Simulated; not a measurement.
# Ni on a Ga site in GaP, part 2 of 4

Aim: make a Ni on a Ga site in a supercell of 16 atoms of GaP, relax it, in the charges +1, 0, -1, and find its formation energy, moment and surroundings.

DFT PBE, scalar-relativistic, plane waves, PAW.

## 7. The log goes on: Ni on a Ga site (b), charge +0, atoms relaxed at the host's cell, started again with a moment of 1 muB

Output, continued:

```text
relax step   2: F+E_penalty+E_count = -38366.06263264 eV  Δ(F+E_penalty+E_count) = -1.517e-6 eV  max|allowed force component| = 1.158e-2 eV/Å  Δτ_max = 0.0000 Å  (4 SCF iters, accepted)
SCF converged after 4 iterations
Magnetization: 3.0000 μB (76.0000 up, 73.0000 down)
Absolute magnetization: 3.1676 μB (∫|ρ↑−ρ↓|, with the PAW one-centre terms)
Spin contamination: 0.0130 ħ² per cell (⟨S²⟩ above its minimum at these occupations)
Per-site moments (μB) at R_I (Å): [(0.846877057664455, 0.9201836244251127), (0.00867455953258985, 0.982359138837065), (0.008674559532589598, 0.9823591388370645), (0.008674559532589833, 0.982359138837065), (0.009613443616126304, 0.9876267142622727), (0.009613443616126469, 0.9876267142622721), (0.00961344361612643, 0.9876267142622721), (-0.0002704285305772482, 0.9790829545375744), (0.12297024600498897, 0.9201836244251127), (0.07905951213197716, 0.9790829545375751), (0.07905951213197716, 0.9790829545375744), (0.0790595121319771, 0.979082954537575), (0.22275673774640925, 0.9402144585596902), (0.22275673774640944, 0.9402144585596905), (0.22275673774640914, 0.9402144585596904), (0.06439229115213406, 0.9823591388370645)]
Free energy (F): -38366.062633 eV
Harris-Foulkes:  -38366.062633 eV  (|F-HF|=1.11e-8)
Internal energy: -38366.062633 eV  (E = F + TS)
E sigma→0 (E₀):  -38366.062633 eV
Fermi energy:    7.498616 eV
--- Per-component energies (eV) ---
  E_band       = -927.788468
  E_kinetic    = 1653.424069
  E_local      = -20962.173794  (includes V_loc(G=0)·N_el)
  E_nonlocal   = 3884.760022
  E_hartree    = 9486.430106
  E_xc         = -1054.434783
  E_vxc        = -993.792826  (∫ρ·V_xc dr)
  E_paw        = -20117.073698  (= ΣΔE_a)
  E_vpaw       = -3482.857035  (= ΣTr[D̂ρ^β])
  E_aug_tail   = -0.000229  (compensation charges beyond the density's cutoff)
  E_ewald      = -11256.994326
  E_smearing   = -0.000000  (= −TS)
  E_closure    = 0.000000  (closes the sum)
  Σ components = -38366.062633   (vs F -38366.062633, Δ=0.00e0)
--- Forces (eV/Å), atoms counted from 1 ---
  atom   1  Ni    -0.00000000     0.00000000    -0.00920451
  atom   2  Ga     0.00622267     0.00359266    -0.00481035
  atom   3  Ga    -0.00000000    -0.00718533    -0.00481035
  atom   4  Ga    -0.00622267     0.00359266    -0.00481035
  atom   5  Ga    -0.00566923     0.00327313     0.01000895
  atom   6  Ga     0.00000000    -0.00654626     0.01000895
  atom   7  Ga     0.00566923     0.00327313     0.01000895
  atom   8  Ga    -0.00000000    -0.00000000    -0.00904512
  atom   9  P     -0.00000000    -0.00000000    -0.01158262
  atom  10  P     -0.00478102    -0.00276032     0.00502192
  atom  11  P      0.00000000     0.00552064     0.00502192
  atom  12  P      0.00478102    -0.00276032     0.00502192
  atom  13  P     -0.00662237     0.00382343    -0.00189184
  atom  14  P     -0.00000000    -0.00764686    -0.00189184
  atom  15  P      0.00662237     0.00382343    -0.00189184
  atom  16  P      0.00000000     0.00000000     0.00482411
  max |Σ_I F_I| component: 2.21e-5 eV/Å
--- Band table (eV) ---
[... 2 lines left out ...]
--- Relaxed structure (2 steps of the walk, 2 accepted, 0 SCFs on fresh bases) ---
  F+E_penalty+E_count = -38366.06263264 eV   max|allowed force component| = 1.158e-2 eV/Å
  atoms:
    - { symbol: Ni, position: [0.4971794437, 0.33333333333333326, 0.16666666666666666] }
    - { symbol: Ga, position: [0.5029220997, 0.8342270568333333, 0.1684541136666667] }
    - { symbol: Ga, position: [0.5029220997, 0.33154588633333326, 0.6657729431666666] }
    - { symbol: Ga, position: [0.5029220997, 0.8342270568333333, 0.6657729431666667] }
    - { symbol: Ga, position: [-0.0019323125999999998, 0.1697263082666666, 0.3302736917333333] }
    - { symbol: Ga, position: [-0.0019323125999999998, 0.6605473834666666, 0.3302736917333334] }
    - { symbol: Ga, position: [-0.0019323125999999998, 0.1697263082666666, 0.8394526165333333] }
    - { symbol: Ga, position: [0.0032529912, 0.6666666666666665, 0.8333333333333333] }
    - { symbol: P, position: [0.1482884374, 0.33333333333333326, 0.16666666666666666] }
    - { symbol: P, position: [0.12249502549999998, 0.8338539993666666, 0.16770799873333345] }
    - { symbol: P, position: [0.12249502549999998, 0.3322920012666666, 0.6661460006333333] }
    - { symbol: P, position: [0.12249502549999998, 0.8338539993666666, 0.6661460006333333] }
    - { symbol: P, position: [0.6217040938999999, 0.1744784966999999, 0.3255215033] }
    - { symbol: P, position: [0.6217040938999999, 0.6510430066, 0.32552150330000007] }
    - { symbol: P, position: [0.6217040938999999, 0.1744784966999999, 0.8489569933999999] }
    - { symbol: P, position: [0.6237124081999998, 0.6666666666666665, 0.8333333333333333] }
--- Löwdin populations: 16 sites ---
  site symbol       q [e]    m [muB]
     0     Ni     17.4218     0.7847
     1     Ga     12.9189    -0.0229
     2     Ga     12.9189    -0.0229
     3     Ga     12.9189    -0.0229
     4     Ga     12.8719    -0.0124
     5     Ga     12.8719    -0.0124
     6     Ga     12.8719    -0.0124
     7     Ga     12.8632    -0.0173
     8      P      5.2109     0.2725
     9      P      5.0623     0.1465
    10      P      5.0623     0.1465
    11      P      5.0623     0.1465
    12      P      5.0898     0.4692
    13      P      5.0898     0.4692
    14      P      5.0898     0.4692
    15      P      5.0567     0.1144
  spilling = 0.004154 (of n_electrons = 149.000000)
```

Wall time 4.2 s (4 threads of Arm Neoverse V1, shared host); peak memory 0.58 GiB.

The steps of the relaxation:

```
step  energy from step 1 (eV/cell)  largest force component (eV/Å)
   1                        0.0000                          0.0115
   2                        0.0000                          0.0116
```

Step 1 is the start. Step 2 solves the same geometry again.

The cell's moment is 3.00 μB; within the atoms' spheres the largest parts sit on Ni1 (0.85).

Both starts end within 3 meV of each other, with 3.00 and 3.00 μB.

## 8. Relaxing the defect, charge +1


Input file input.yaml:

```yaml
crystal:
  lattice:
    - [0.0, 0.0, -6.3938254072]
    - [3.8810974672, -6.7222580023, 0.0]
    - [-7.7621949344, 0.0, 0.0]
  atoms:
    - { symbol: Ni, position: [0.4971794437, 0.3333333333, 0.1666666667], spin: 2.0 }
    - { symbol: Ga, position: [0.5029220997, 0.8342270568, 0.1684541137] }
    - { symbol: Ga, position: [0.5029220997, 0.3315458863, 0.6657729432] }
    - { symbol: Ga, position: [0.5029220997, 0.8342270568, 0.6657729432] }
    - { symbol: Ga, position: [-0.0019323126, 0.1697263083, 0.3302736917] }
    - { symbol: Ga, position: [-0.0019323126, 0.6605473835, 0.3302736917] }
    - { symbol: Ga, position: [-0.0019323126, 0.1697263083, 0.8394526165] }
    - { symbol: Ga, position: [0.0032529912, 0.6666666667, 0.8333333333] }
    - { symbol: P, position: [0.1482884374, 0.3333333333, 0.1666666667] }
    - { symbol: P, position: [0.1224950255, 0.8338539994, 0.1677079987] }
    - { symbol: P, position: [0.1224950255, 0.3322920013, 0.6661460006] }
    - { symbol: P, position: [0.1224950255, 0.8338539994, 0.6661460006] }
    - { symbol: P, position: [0.6217040939, 0.1744784967, 0.3255215033] }
    - { symbol: P, position: [0.6217040939, 0.6510430066, 0.3255215033] }
    - { symbol: P, position: [0.6217040939, 0.1744784967, 0.8489569934] }
    - { symbol: P, position: [0.6237124082, 0.6666666667, 0.8333333333] }
  host:
    lattice:
      - [3.8810974672, 0.0, 0.0]
      - [-1.9405487336, 3.3611290012, 0.0]
      - [0.0, 0.0, 6.3938254072]
    atoms:
      - { symbol: Ga, position: [0.6666666667, 0.3333333333, 0.4999503395] }
      - { symbol: Ga, position: [0.3333333333, 0.6666666667, -4.96605e-05] }
      - { symbol: P, position: [0.6666666667, 0.3333333333, 0.8740496605] }
      - { symbol: P, position: [0.3333333333, 0.6666666667, 0.3740496605] }
total_charge: 1
basis:
  ecutwfc: 420
  xc_grid: 2
kpoints:
  mp_grid: { grid: [1, 1, 1], shift: [0.0, 0.0, 0.0] }
hamiltonian:
  xc: pbe
scf:
  occupations: { method: gaussian, width: 0.01 }
output:
  forces: true
  stress: false
  eigenvalues: true
  populations: true
  charged_corrections:
    defect_position: [0.50004966, 0.33333333, 0.16666667]
    epsilon: [[12.175, 0.0, 0.0], [0.0, 12.175, 0.0], [0.0, 0.0, 12.9624]]
magnetization:
  spin_polarized: true
relax:
  adjacent_minimum: "off"
  f_tol: 0.025
  max_steps: 45
```

Launch:

```console
$ dft run input.yaml --threads 4 --pin off --max-ram 8192MiB --backend cpu --events-out ev --progress --plain --runs-dir out
```

Log, cut to the lines that bear on the results:

```text
Warning: RAYON_NUM_THREADS=4 ignored (pool sized by the plan → 4); use --threads N
[...]
[... 5 set-up lines as earlier in the session ...]
[...]
Crystal: 16 atoms, lattice volume = 333.626 Å³
[...]
spin=Collinear: Kerker preconditioning applied to the charge; magnetization (m = ρ↑ − ρ↓) channel mixes plain (no charge-response kernel on spin).
[...]
SCF iter   4: F=—  HF=-38373.481689 eV  |F-HF|=—  |Δ(HF+E_count)|=   3.39e-4  Δρ=1.72e-4 (↑6.70e-5 ↓1.72e-4)  dr2=2.75e-4  dr2_m=1.50e-5  M=2.000 μB ∫|m|=2.119 μB  β_m=0.76  ethr=8.69e-7  ⟨swp⟩=2.0  Hψ=346  notcnv=0  defer=18
```

## 9. More of the same log: Ni on a Ga site (b), charge +1, atoms relaxed at the host's cell

The log, continued:

```text
SCF iter   5: F=—  HF=-38373.481754 eV  |F-HF|=—  |Δ(HF+E_count)|=   6.48e-5  Δρ=4.65e-5 (↑2.54e-5 ↓4.65e-5)  dr2=2.68e-5  dr2_m=2.32e-6  M=2.000 μB ∫|m|=2.119 μB  β_m=0.88  ethr=1.86e-7  ⟨swp⟩=2.5  Hψ=235  notcnv=0  defer=18
SCF iter   6: F=—  HF=-38373.481751 eV  |F-HF|=—  |Δ(HF+E_count)|=   2.67e-6  Δρ=2.39e-5 (↑2.39e-5 ↓2.29e-5)  dr2=5.80e-6  dr2_m=9.15e-9  M=2.000 μB ∫|m|=2.119 μB  β_m=0.74  ethr=1.81e-8  ⟨swp⟩=3.0  Hψ=344  notcnv=0  defer=18
SCF iter   7: F=—  HF=-38373.481748 eV  |F-HF|=—  |Δ(HF+E_count)|=   3.37e-6  Δρ=1.62e-5 (↑1.03e-5 ↓1.62e-5)  dr2=2.30e-6  dr2_m=4.09e-8  M=2.000 μB ∫|m|=2.119 μB  β_m=0.79  ethr=3.92e-9  ⟨swp⟩=2.0  Hψ=323  notcnv=0  defer=18
SCF iter   8: F=—  HF=-38373.481750 eV  |F-HF|=—  |Δ(HF+E_count)|=   2.00e-6  Δρ=9.85e-6 (↑4.65e-6 ↓9.85e-6)  dr2=8.15e-7  dr2_m=2.70e-8  M=2.000 μB ∫|m|=2.119 μB  β_m=0.89  ethr=1.56e-9  ⟨swp⟩=3.0  Hψ=331  notcnv=0  defer=18
SCF iter   9: F=-38373.481750 eV  HF=-38373.481750 eV  |F-HF|=1.43e-7  |Δ(HF+E_count)|=   6.95e-7  Δρ=4.84e-6 (↑2.04e-6 ↓4.84e-6)  dr2=2.31e-7  dr2_m=8.41e-9  M=2.000 μB ∫|m|=2.119 μB  ethr=5.51e-10  ⟨swp⟩=10.5  Hψ=849  notcnv=0
SCF 3 converged in 9 iterations: F = -38373.481750 eV  dr2 = 2.31e-7
relax step   3: F+E_penalty+E_count = -38373.48175026 eV  Δ(F+E_penalty+E_count) = -8.787e-3 eV  max|allowed force component| = 2.484e-2 eV/Å  Δτ_max = 0.0312 Å  (9 SCF iters, dr2 threshold 2.93e-6 eV, accepted)
[... 3 lines left out ...]
spin=Collinear: Kerker preconditioning applied to the charge; magnetization (m = ρ↑ − ρ↓) channel mixes plain (no charge-response kernel on spin).
[... 1 line left out ...]
SCF 4 converged in 2 iterations: F = -38373.481750 eV  dr2 = 8.61e-8
relax step   4: F+E_penalty+E_count = -38373.48175036 eV  Δ(F+E_penalty+E_count) = -1.040e-7 eV  max|allowed force component| = 2.484e-2 eV/Å  Δτ_max = 0.0000 Å  (2 SCF iters, accepted)
SCF converged after 2 iterations
Magnetization: 2.0000 μB (75.0000 up, 73.0000 down)
Absolute magnetization: 2.1206 μB (∫|ρ↑−ρ↓|, with the PAW one-centre terms)
Spin contamination: 0.0165 ħ² per cell (⟨S²⟩ above its minimum at these occupations)
Per-site moments (μB) at R_I (Å): [(0.5294682178170868, 0.9084605555678803), (0.0064201563104551865, 0.9793824448749635), (0.0064201563104549185, 0.979382444874963), (0.006420156310455149, 0.9793824448749635), (0.007879914704600617, 0.9846371438737116), (0.00787991470460055, 0.9846371438737114), (0.007879914704600453, 0.984637143873711), (0.0003331000998790841, 0.978424006005057), (0.09890413046891885, 0.9084605555678803), (0.06031791830841469, 0.9784240060050574), (0.060317918308414674, 0.978424006005057), (0.06031791830841477, 0.9784240060050574), (0.1363800521063939, 0.930971561219227), (0.13638005210639403, 0.9309715612192271), (0.13638005210639403, 0.9309715612192271), (0.045101551479884976, 0.979382444874963)]
Free energy (F): -38373.481750 eV
Harris-Foulkes:  -38373.481750 eV  (|F-HF|=3.97e-8)
Internal energy: -38373.476108 eV  (E = F + TS)
E sigma→0 (E₀):  -38373.478929 eV
Entropy (-TS):   -0.005642 eV (-0.353 meV/atom)
Fermi energy:    7.437145 eV
--- Per-component energies (eV) ---
  E_band       = -939.701991
  E_kinetic    = 1638.004195
  E_local      = -20968.797783  (includes V_loc(G=0)·N_el)
  E_nonlocal   = 3879.879149
  E_hartree    = 9485.932204
  E_xc         = -1043.567636
  E_vxc        = -979.705911  (∫ρ·V_xc dr)
  E_paw        = -20115.493178  (= ΣΔE_a)
  E_vpaw       = -3480.963179  (= ΣTr[D̂ρ^β])
  E_aug_tail   = -0.000231  (compensation charges beyond the density's cutoff)
  E_ewald      = -11249.432828
  E_smearing   = -0.005642  (= −TS)
  E_closure    = -0.000000  (closes the sum)
  E_deformation_potential = 13.066291  (in the stress; not in F)
  Σ components = -38373.481750   (vs F -38373.481750, Δ=0.00e0)
--- Forces (eV/Å), atoms counted from 1 ---
  atom   1  Ni    -0.00000000    -0.00000000    -0.02483257
  atom   2  Ga     0.00610198     0.00352298    -0.01411705
  atom   3  Ga    -0.00000000    -0.00704596    -0.01411705
  atom   4  Ga    -0.00610198     0.00352298    -0.01411705
  atom   5  Ga    -0.01086928     0.00627538     0.00039511
  atom   6  Ga     0.00000000    -0.01255076     0.00039511
  atom   7  Ga     0.01086928     0.00627538     0.00039511
  atom   8  Ga     0.00000000    -0.00000000     0.01518653
  atom   9  P     -0.00000000    -0.00000000    -0.00435582
  atom  10  P     -0.01218146    -0.00703297     0.00185854
  atom  11  P      0.00000000     0.01406594     0.00185854
  atom  12  P      0.01218146    -0.00703297     0.00185854
  atom  13  P     -0.00458068     0.00264466     0.01644696
  atom  14  P      0.00000000    -0.00528932     0.01644696
  atom  15  P      0.00458068     0.00264466     0.01644696
  atom  16  P      0.00000000     0.00000000     0.00029301
  max |Σ_I F_I| component: 4.18e-5 eV/Å
--- Charged-cell corrections in eV (Makov–Payne, q = +1.000 e, ε = [12.175, 12.175, 12.962]) ---
  F (periodic)     = -38373.481750  (uncorrected; the corrections below are reported, never added to it)
  E_corr1          = +0.237084  (monopole, q²α_M/2ε̄L, of the cell on which ε is isotropic)
  F Makov-Payne    = -38373.244667  (F + E_corr1; no measured alignment; for a localised charge, not one spread in a band: unchecked)
  no potential alignment in this run, which stands beside a crystal: run the host's input off dft write-host-input, and read the two finished runs by dft place-levels (neither reads a slab, a wire or a sheet, whose cell leaves a vacuum)
--- Band table (eV) ---
[... 2 lines left out ...]
--- Relaxed structure (4 steps of the walk, 4 accepted, 0 SCFs on fresh bases) ---
  F+E_penalty+E_count = -38373.48175036 eV   max|allowed force component| = 2.484e-2 eV/Å
  atoms:
    - { symbol: Ni, position: [0.5000989407430749, 0.33333333333333326, 0.16666666666666666] }
    - { symbol: Ga, position: [0.4979839883684873, 0.8325945762934496, 0.16518915258689937] }
    - { symbol: Ga, position: [0.4979839883684873, 0.3348108474131006, 0.6674054237065503] }
    - { symbol: Ga, position: [0.4979839883684873, 0.8325945762934496, 0.6674054237065503] }
    - { symbol: Ga, position: [-0.0019484060090753281, 0.1692298140349914, 0.33077018596500846] }
    - { symbol: Ga, position: [-0.0019484060090753288, 0.661540371930017, 0.33077018596500857] }
    - { symbol: Ga, position: [-0.0019484060090753288, 0.1692298140349914, 0.8384596280699829] }
    - { symbol: Ga, position: [0.003792435084682474, 0.6666666666666665, 0.8333333333333333] }
    - { symbol: P, position: [0.15565277912619918, 0.33333333333333326, 0.16666666666666666] }
    - { symbol: P, position: [0.12111524121048114, 0.8340355723756039, 0.16807114475120796] }
    - { symbol: P, position: [0.12111524121048114, 0.331928855248792, 0.665964427624396] }
    - { symbol: P, position: [0.12111524121048114, 0.8340355723756039, 0.665964427624396] }
    - { symbol: P, position: [0.6239684945060378, 0.17614129351713992, 0.32385870648285997] }
    - { symbol: P, position: [0.6239684945060378, 0.64771741296572, 0.3238587064828601] }
    - { symbol: P, position: [0.6239684945060378, 0.17614129351713992, 0.8522825870342798] }
    - { symbol: P, position: [0.6250978908182504, 0.6666666666666665, 0.8333333333333333] }
--- Löwdin populations: 16 sites ---
  site symbol       q [e]    m [muB]
     0     Ni     17.4145     0.4879
     1     Ga     12.8758    -0.0093
     2     Ga     12.8758    -0.0093
     3     Ga     12.8758    -0.0093
     4     Ga     12.8279    -0.0076
     5     Ga     12.8279    -0.0076
     6     Ga     12.8279    -0.0076
     7     Ga     12.8239    -0.0137
     8      P      5.1621     0.2514
     9      P      4.9894     0.1085
    10      P      4.9894     0.1085
    11      P      4.9894     0.1085
    12      P      4.9821     0.2840
    13      P      4.9821     0.2840
    14      P      4.9821     0.2840
    15      P      4.9857     0.0782
  spilling = 0.003975 (of n_electrons = 148.000000)
```

Wall time 8.4 s (4 threads of Arm Neoverse V1, shared host); peak memory 0.59 GiB.

Relaxation path:

```
step  energy from step 1 (eV/cell)  largest force component (eV/Å)
   1                        0.0000                          0.3980
   2                       -0.0344                          0.2166
   3                       -0.0432                          0.0248
   4                       -0.0432                          0.0248
```

Step 1 is the start. Step 4 solves the same geometry again.

The atom that moved most is P9, by 0.05 Å.

The cell's moment is 2.00 μB; within the atoms' spheres the largest parts sit on Ni1 (0.53).

## 10. Charge +1 again, with another moment

From the relaxed positions the run starts again with a total moment of 4 μB; the lower of the two states is kept.

Input file input.yaml:

```yaml
crystal:
  lattice:
    - [0.0, 0.0, -6.3938254072]
    - [3.8810974672, -6.7222580023, 0.0]
    - [-7.7621949344, 0.0, 0.0]
  atoms:
    - { symbol: Ni, position: [0.5000989407, 0.3333333333, 0.1666666667], spin: 4.0 }
    - { symbol: Ga, position: [0.4979839884, 0.8325945763, 0.1651891526] }
    - { symbol: Ga, position: [0.4979839884, 0.3348108474, 0.6674054237] }
    - { symbol: Ga, position: [0.4979839884, 0.8325945763, 0.6674054237] }
    - { symbol: Ga, position: [-0.001948406, 0.169229814, 0.330770186] }
    - { symbol: Ga, position: [-0.001948406, 0.6615403719, 0.330770186] }
    - { symbol: Ga, position: [-0.001948406, 0.169229814, 0.8384596281] }
    - { symbol: Ga, position: [0.0037924351, 0.6666666667, 0.8333333333] }
    - { symbol: P, position: [0.1556527791, 0.3333333333, 0.1666666667] }
    - { symbol: P, position: [0.1211152412, 0.8340355724, 0.1680711448] }
    - { symbol: P, position: [0.1211152412, 0.3319288552, 0.6659644276] }
    - { symbol: P, position: [0.1211152412, 0.8340355724, 0.6659644276] }
    - { symbol: P, position: [0.6239684945, 0.1761412935, 0.3238587065] }
    - { symbol: P, position: [0.6239684945, 0.647717413, 0.3238587065] }
    - { symbol: P, position: [0.6239684945, 0.1761412935, 0.852282587] }
    - { symbol: P, position: [0.6250978908, 0.6666666667, 0.8333333333] }
  host:
    lattice:
      - [3.8810974672, 0.0, 0.0]
      - [-1.9405487336, 3.3611290012, 0.0]
      - [0.0, 0.0, 6.3938254072]
    atoms:
      - { symbol: Ga, position: [0.6666666667, 0.3333333333, 0.4999503395] }
      - { symbol: Ga, position: [0.3333333333, 0.6666666667, -4.96605e-05] }
      - { symbol: P, position: [0.6666666667, 0.3333333333, 0.8740496605] }
      - { symbol: P, position: [0.3333333333, 0.6666666667, 0.3740496605] }
total_charge: 1
basis:
  ecutwfc: 420
  xc_grid: 2
kpoints:
  mp_grid: { grid: [1, 1, 1], shift: [0.0, 0.0, 0.0] }
hamiltonian:
  xc: pbe
scf:
  occupations: { method: gaussian, width: 0.01 }
output:
  forces: true
  stress: false
  eigenvalues: true
  populations: true
  charged_corrections:
    defect_position: [0.50004966, 0.33333333, 0.16666667]
    epsilon: [[12.175, 0.0, 0.0], [0.0, 12.175, 0.0], [0.0, 0.0, 12.9624]]
magnetization:
  spin_polarized: true
relax:
  adjacent_minimum: "off"
  f_tol: 0.025
  max_steps: 45
```

Launch:

```console
$ dft run input.yaml --threads 4 --pin off --max-ram 8192MiB --backend cpu --events-out ev --progress --plain --runs-dir out
```

Log, cut to the lines that bear on the results:

```text
Warning: where an SCF of this run starts from atoms to list the orders of its open shells, Ni (site 0, from 0) starts with 2.00 μB on its 3d shell, in the place of the 4.00 μB that the deck gives it: its open shells can hold no more by Hund's first rule. To start from spheres of the given [...]
Warning: RAYON_NUM_THREADS=4 ignored (pool sized by the plan → 4); use --threads N
[...]
[... 3 set-up lines as earlier in the session ...]
[...]
relax step   1: F+E_penalty+E_count = -38373.48174983 eV  Δ(F+E_penalty+E_count) = +0.000e0 eV  max|allowed force component| = 2.479e-2 eV/Å  Δτ_max = 0.0000 Å  (14 SCF iters, dr2 threshold 1.56e-5 eV, accepted)
[...]
Starting moments: Σ|m| = 4 μB on 1 of 16 sites; this step starts from the density that it was given
[...]
spin=Collinear: Kerker preconditioning applied to the charge; magnetization (m = ρ↑ − ρ↓) channel mixes plain (no charge-response kernel on spin).
[...]
SCF iter   4: F=-38373.481750 eV  HF=-38373.481750 eV  |F-HF|=5.11e-8  |Δ(HF+E_count)|=   7.47e-8  Δρ=2.17e-6 (↑1.73e-6 ↓2.17e-6)  dr2=5.05e-8  dr2_m=2.04e-10  M=2.000 μB ∫|m|=2.119 μB  ethr=6.76e-11  ⟨swp⟩=2.5  Hψ=613  notcnv=0
[...]
```

(Continued in part 3 of 4.)
